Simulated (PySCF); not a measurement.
**ZrO (SMILES [O][Zr]): r2SCAN/def2-TZVP (core potential)**

What is the energy change on altering one bond length of ZrO at r2SCAN/def2-TZVP (core potential)? Input form: a Python script.

The calculation is run with PySCF 2.14.0.

4 further runs of the same task are left out: 4 set aside as unsound or not needed. Runs told in other sessions of the task aren't counted.

### 1 Starting point

ZrO has 2 atoms, charge 0, and is taken as a singlet. SMILES: `[O][Zr]`. The bond length is the measured one.

Bond lengths: O1–Zr2 1.712 Å.

### 2 A single-point energy at r2SCAN/def2-TZVP (core potential)

calc.py

```python
from pyscf import gto, dft

system = gto.M(
    atom=[
    ('O', (0.000000, 0.000000, 0.000000)),
    ('Zr', (0.000000, 0.000000, 1.711600)),
],
    ecp={'Zr': 'def2-svp'},
    verbose=4,
    max_memory=1860,
    basis='def2-tzvp',
)

myscf = dft.RKS(system)
myscf.xc = 'r2scan'
myscf.conv_tol = 1e-10
myscf.grids.level = 5
myscf.kernel()
if not myscf.converged:
    myscf = myscf.newton().run(myscf.mo_coeff, myscf.mo_occ)

energy = myscf.e_tot
print('Final energy', energy)
```

The run is started by

```sh
$ OMP_NUM_THREADS=1 python calc.py
```

The log of the run:

```text
PySCF version 2.14.0

[INPUT] num. atoms = 2
[INPUT] num. electrons = 20
[INPUT] charge = 0
[INPUT] spin (= nelec alpha-beta = 2S) = 0
[INPUT] symmetry False subgroup None
[INPUT] Mole.unit = angstrom
[INPUT] Symbol           X                Y                Z      unit          X                Y                Z       unit  Magmom
[INPUT]  1 O      0.000000000000   0.000000000000   0.000000000000 AA    0.000000000000   0.000000000000   0.000000000000 Bohr   0.0
[INPUT]  2 Zr     0.000000000000   0.000000000000   1.711600000000 AA    0.000000000000   0.000000000000   3.234455234806 Bohr   0.0

nuclear repulsion = 29.6804231411077
number of shells = 25
number of NR pGTOs = 106
number of NR cGTOs = 71
basis = def2-tzvp
ecp = {'Zr': 'def2-svp'}

******** <class 'pyscf.dft.rks.RKS'> ********
method = RKS
initial guess = minao
damping factor = 0
level_shift factor = 0
DIIS = <class 'pyscf.scf.diis.CDIIS'>
diis_start_cycle = 1
diis_space = 8
diis_damp = 0
SCF conv_tol = 1e-10
SCF conv_tol_grad = None
SCF max_cycles = 50
direct_scf = True
direct_scf_tol = 1e-13
XC library pyscf.dft.libxc version 7.0.0
    S. Lehtola, C. Steigemann, M. J.T. Oliveira, and M. A.L. Marques.,  SoftwareX 7, 1–5 (2018)
XC functionals = r2scan
    J. W. Furness, A. D. Kaplan, J. Ning, J. P. Perdew, and J. Sun.,  J. Phys. Chem. Lett. 11, 8208-8215 (2020)
    J. W. Furness, A. D. Kaplan, J. Ning, J. P. Perdew, and J. Sun.,  J. Phys. Chem. Lett. 11, 9248-9248 (2020)
    J. W. Furness, A. D. Kaplan, J. Ning, J. P. Perdew, and J. Sun.,  J. Phys. Chem. Lett. 11, 8208-8215 (2020)
    J. W. Furness, A. D. Kaplan, J. Ning, J. P. Perdew, and J. Sun.,  J. Phys. Chem. Lett. 11, 9248-9248 (2020)
radial grids:
    Treutler-Ahlrichs [JCP 102, 346 (1995); DOI:10.1063/1.469408] (M4) radial grids

becke partition: Becke, JCP 88, 2547 (1988); DOI:10.1063/1.454033
pruning grids: <function nwchem_prune>
grids dens level: 5
symmetrized grids: False
atomic radii adjust function: <function treutler_atomic_radii_adjust>
small_rho_cutoff = 0
Set gradient conv threshold to 1e-05
Initial guess from minao.
tot grids = 91384
init E= -116.869764221761

WARN: HOMO -0.479210524753543 == LUMO -0.479210495645326

cycle= 1 E= -121.808176092945  delta_E= -4.94  |g|= 1.16  |ddm|=  4.7
  HOMO = 0.00696571975902316  LUMO = 0.0416226848838648  gap/eV = 0.94306
cycle= 2 E= -121.400827429704  delta_E= 0.407  |g|= 1.81  |ddm|= 3.58
  HOMO = -0.117628482353222  LUMO = -0.0795638322430285  gap/eV = 1.03579
cycle= 3 E= -122.112156092726  delta_E= -0.711  |g|= 0.768  |ddm|= 3.01
  HOMO = -0.155196065560299  LUMO = -0.140625363622131  gap/eV = 0.39649
cycle= 4 E= -122.206115757949  delta_E= -0.094  |g|= 0.481  |ddm|= 0.848
  HOMO = -0.166318767019298  LUMO = -0.14583630386945  gap/eV = 0.55736
cycle= 5 E= -122.250063460399  delta_E= -0.0439  |g|= 0.0494  |ddm|= 0.244
  HOMO = -0.172241027073582  LUMO = -0.153445043918663  gap/eV = 0.51146
cycle= 6 E= -122.250684237239  delta_E= -0.000621  |g|= 0.0145  |ddm|= 0.13
  HOMO = -0.173560372528569  LUMO = -0.155014989526212  gap/eV = 0.50465
cycle= 7 E= -122.250730037412  delta_E= -4.58e-05  |g|= 0.00327  |ddm|= 0.0337
  HOMO = -0.173437953321465  LUMO = -0.154887851113764  gap/eV = 0.50477
cycle= 8 E= -122.250732943994  delta_E= -2.91e-06  |g|= 0.00163  |ddm|= 0.0115
  HOMO = -0.173296391926183  LUMO = -0.154629188351012  gap/eV = 0.50796
cycle= 9 E= -122.250733605928  delta_E= -6.62e-07  |g|= 0.000137  |ddm|= 0.00245
  HOMO = -0.173248294127797  LUMO = -0.154564101370681  gap/eV = 0.50842
cycle= 10 E= -122.250733613461  delta_E= -7.53e-09  |g|= 3.77e-05  |ddm|= 0.000946
  HOMO = -0.173249361230456  LUMO = -0.154567979764075  gap/eV = 0.50835
cycle= 11 E= -122.250733613876  delta_E= -4.15e-10  |g|= 3.51e-06  |ddm|= 0.000133
  HOMO = -0.173249157213102  LUMO = -0.154567609785084  gap/eV = 0.50835
cycle= 12 E= -122.250733613881  delta_E= -5.09e-12  |g|= 1.25e-06  |ddm|= 1.52e-05
  HOMO = -0.173249073307538  LUMO = -0.154567511738169  gap/eV = 0.50835
Extra cycle  E= -122.250733613874  delta_E= 6.96e-12  |g|= 5.74e-06  |ddm|= 3.83e-06
converged SCF energy = -122.250733613874
Final energy -122.25073361387437
```

It took 9.9 s on 1 thread of Arm Neoverse V1, shared host; peak memory 0.37 GiB.

### 3 The distorted shape, same level

job.py

```python
from pyscf import gto, dft

mol = gto.Mole()
mol.atom = [
    ('O', (0.000000, 0.000000, -0.513500)),
    ('Zr', (0.000000, 0.000000, 1.711600)),
]
mol.max_memory = 1860
mol.spin = 0
mol.basis = 'def2-tzvp'
mol.ecp = {'Zr': 'def2-svp'}
mol.verbose = 3
mol.build()

mf = dft.RKS(mol)
mf.xc = 'r2scan'
mf.conv_tol = 1e-10
mf.grids.level = 5
mf.kernel()
if not mf.converged:
    mf = mf.newton().run(mf.mo_coeff, mf.mo_occ)

e_final = mf.e_tot
print('E(%s) = %.9f' % ('R2SCAN', e_final))
```

The run is started by

```sh
$ OMP_NUM_THREADS=1 python job.py
```

The log of the run:

```text
converged SCF energy = -122.135202172272
E(R2SCAN) = -122.135202172
```

It took 11 s on 1 thread of Arm Neoverse V1, shared host; peak memory 0.37 GiB.

### 4 What came out

Level: r2SCAN/def2-TZVP (core potential).

```
                                                          quantity          value
                                         first shape: total energy  -122.25073 Eh
                                        first shape: dipole moment         2.33 D
                                          first shape: HOMO energy       -4.71 eV
                                          first shape: LUMO energy       -4.21 eV
                                        first shape: HOMO–LUMO gap        0.51 eV
                                     distorted shape: total energy  -122.13520 Eh
                                    distorted shape: dipole moment         5.26 D
                                      distorted shape: HOMO energy       -5.25 eV
                                      distorted shape: LUMO energy       -4.98 eV
                                    distorted shape: HOMO–LUMO gap        0.27 eV
energy change with the O1–Zr2 bond stretched from 1.712 to 2.225 Å       3.144 eV
```

What this shows: With the O1–Zr2 bond stretched from 1.712 to 2.225 Å the energy rises by 3.14 eV (303 kJ/mol). The first shape isn't relaxed at this level, so the change isn't measured from a minimum.
